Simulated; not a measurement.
# Cl₂F₂Ga₂H₂: one molecule under many settings, part 2 of 2

Gaussian basis; the settings change from run to run. The steps go on from the part before.

## 9. PBE0-DH/6-31G

Set apart from the defaults: high accuracy.

Contents of in.yaml:

```yaml
crystal:
  periodic: [false, false, false]
  atoms:
    - {symbol: Cl, position_ang: [0.088297, 2.320323, 1.714231]}
    - {symbol: Ga, position_ang: [1.093120, 0.852173, 0.559011]}
    - {symbol: F, position_ang: [0.085158, 0.628596, -1.070400]}
    - {symbol: Ga, position_ang: [-0.866283, -1.005180, -0.687578]}
    - {symbol: Cl, position_ang: [-2.845203, -0.460363, -0.152127]}
    - {symbol: F, position_ang: [0.216067, -0.831793, 0.899685]}
    - {symbol: H, position_ang: [2.600560, 0.656843, 0.314093]}
    - {symbol: H, position_ang: [-0.371706, -2.160599, -1.576915]}
basis:
  gaussian: {orbitals: 6-31G}
hamiltonian: {xc: {name: PBE0-DH}}
accuracy: high
output: {forces: true}
```

Command:

```
$ dft run in.yaml --threads 4 --pin off --events-out ev --progress --plain --max-ram 10444MiB
```

The log of the run:

```text
Functional definition: PBE0-DH
  name "PBE0-DH"
  cite "Brémond & Adamo, J. Chem. Phys. 135, 024106 (2011) doi:10.1063/1.3604569"
  cite "Perdew, Burke & Ernzerhof, Phys. Rev. Lett. 77, 3865 (1996) doi:10.1103/PhysRevLett.77.3865"
  parameter a = 1/2
  parameter c = 1/8
  exchange = (1 - a)*pbe_x + a*exact_x
  correlation = (1 - c)*pbe_c + c*(mp2_os + mp2_ss)
2179 factors; integrals over basis functions are off by at most 5.7e-9 eV
mean field evaluation 1: about -135210.7037 eV, gradient 4.3e1 eV
mean field evaluation 2: about -135210.8530 eV, gradient 4.3e1 eV
mean field evaluation 4: about -135214.1146 eV, gradient 2.5e0 eV
mean field evaluation 8: about -135214.1448 eV, gradient 2.0e-1 eV
mean field evaluation 16: about -135214.1449 eV, gradient 1.0e-5 eV
mean field -135214.14485379 eV, -4969.0281719376 hartree, gradient 2.4e-8 eV, S^2 0.000000; 0 other end points of the search recorded, 0 dependent functions left out
30 core orbitals not correlated: weight in the atoms' cores, before any rotation towards them, 1.000 or more for the frozen orbitals, at most 0.000 for the correlated occupied ones
reference -135214.14485658 eV, -4969.0281720403 hartree; 28, 28 occupied and 48, 48 virtual orbitals, 2179 factors
second order -24.99778155 eV of doubles, -0.00000000 eV of singles
the calculation of the forces begins
Total energy: -135217.26957928 eV, -4969.1430034813 hartree
Atom 0 at     0.088297     2.320323     1.714231 Å, force    -0.457871     0.686397     0.539201 eV/Å
Atom 1 at     1.093120     0.852173     0.559011 Å, force     0.772478    -0.592747    -0.490477 eV/Å
Atom 2 at     0.085158     0.628596    -1.070400 Å, force    -0.018327    -0.260026     0.416078 eV/Å
Atom 3 at    -0.866283    -1.005180    -0.687578 Å, force     0.860579    -0.509204    -0.434600 eV/Å
Atom 4 at    -2.845203    -0.460363    -0.152127 Å, force    -0.923174     0.245379     0.243205 eV/Å
Atom 5 at     0.216067    -0.831793     0.899685 Å, force    -0.070132     0.319762    -0.365975 eV/Å
Atom 6 at     2.600560     0.656843     0.314093 Å, force    -0.092495     0.045052     0.039447 eV/Å
Atom 7 at    -0.371706    -2.160599    -1.576915 Å, force    -0.071060     0.065386     0.053121 eV/Å
Dipole moment:     0.675876    -0.455950    -0.383002 e Å
```

Wall time 35 s (4 threads of Intel Xeon at 2.50GHz, shared host); peak memory 0.62 GiB.

Largest force 1.090 eV/Å, dipole 4.33 D.

## 10. PBE/aug-cc-pVTZ

Set apart from the defaults: atoms shaken by 0.03 Å, finite nuclei, D3(BJ) with three-body dispersion, the search for lower states set to full.

Contents of in.yaml:

```yaml
crystal:
  periodic: [false, false, false]
  atoms:
    - {symbol: Cl, position_ang: [0.092009, 2.347304, 1.753789]}
    - {symbol: Ga, position_ang: [1.110119, 0.795692, 0.589830]}
    - {symbol: F, position_ang: [0.068787, 0.632451, -1.096245]}
    - {symbol: Ga, position_ang: [-0.862997, -0.937273, -0.762772]}
    - {symbol: Cl, position_ang: [-2.847454, -0.468789, -0.167142]}
    - {symbol: F, position_ang: [0.178249, -0.875672, 0.938834]}
    - {symbol: H, position_ang: [2.611281, 0.652675, 0.292030]}
    - {symbol: H, position_ang: [-0.409977, -2.180829, -1.591925]}
basis:
  gaussian: {orbitals: aug-cc-pVTZ, nuclear_model: gaussian}
hamiltonian: {xc: {name: PBE}, dispersion: d3bjatm}
scf: {lower_state_search: full}
```

Same command.

The log of the run:

```text
Functional definition: PBE
  name "PBE"
  cite "Perdew, Burke & Ernzerhof, Phys. Rev. Lett. 77, 3865 (1996) doi:10.1103/PhysRevLett.77.3865"
  parent pbe
  parameter kappa = 0.804
  parameter beta = 0.06672455060314922
  exchange = pbe_x(kappa = kappa, mu = beta*pi^2/3)
  correlation = pbe_c(beta = beta)
2102 factors; their error is unknown
mean field evaluation 1: about -135241.3496 eV, gradient 6.8e1 eV
mean field evaluation 2: about -135220.5684 eV, gradient 1.4e2 eV
mean field evaluation 4: about -135247.6529 eV, gradient 5.4e0 eV
mean field evaluation 8: about -135247.7014 eV, gradient 9.3e-2 eV
mean field evaluation 16: about -135247.6548 eV, gradient 1.2e-4 eV
mean field -135247.65475291 eV, -4970.2596380164 hartree, gradient 1.9e-5 eV, S^2 0.000000; 0 other end points of the search recorded, 0 dependent functions left out
reference -135247.65482209 eV, -4970.2596405589 hartree; 58, 58 occupied and 298, 298 virtual orbitals, 2102 factors
Total energy: -135247.85731278 eV, -4970.2670819544 hartree
```

Wall time 13 s (4 threads of Intel Xeon at 2.50GHz, shared host); peak memory 0.9 GiB.

## 11. All runs side by side

| level | charge | multiplicity | geometry | functions | energy (eV) | time |
| --- | --- | --- | --- | --- | --- | --- |
| B3LYP/def2-SVP | 0 | 1 | relaxed | 138 | -135252.179 | 15 s |
| r2SCANh/def2-TZVP | 0 | 1 | shaken | 244 | -135272.451 | 23 s |
| B97/6-31G | 0 | 1 | shaken | 106 | -135242.911 | 17 s |
| B3LYP5/def2-TZVPD | 0 | 1 | shaken | 298 | -135268.662 | 2.3 min |
| wB97X-V/aug-cc-pVDZ | 0 | 1 | relaxed | 190 | -135258.663 | 49 s |
| CAM-B3LYP/cc-pVTZ-DK | 0 | 1 | relaxed | 242 | -136402.165 | 34 s |
| wB97X-V/aug-cc-pVTZ | 0 | 3 | relaxed | 356 | -135257.393 | 7.5 min |
| PBE0-DH/6-31G | 0 | 1 | relaxed | 106 | -135217.270 | 35 s |
| PBE/aug-cc-pVTZ | 0 | 1 | shaken | 356 | -135247.857 | 13 s |

## 12. Results

This closing draws on all 2 parts.

```
                                         quantity                         value
                                             runs                             9
                                         quickest         PBE/aug-cc-pVTZ, 13 s
                                          slowest  wB97X-V/aug-cc-pVTZ, 7.5 min
spread of total energies, same state and geometry                     1184.9 eV
                  dipole, same state and geometry                2.62 to 4.33 D
```

In words: wB97X-V/aug-cc-pVTZ took 34 times as long as PBE/aug-cc-pVTZ. The jobs differ in tasks and options as well as level. The totals spread over 1185 eV; they can't be compared across methods or bases. Some of these runs are scalar-relativistic and others not, which shifts the totals of all-electron atoms past neon by eV; core potentials, where a basis has them, take the core out of the total altogether. At the PBE0-D4/def2-TZVP geometry and in the same state, runs without warnings or point charges leave forces up to 1.09 eV/Å (PBE0-DH/6-31G). At that geometry and state the dipole changes by 65 % between the lowest and highest value.
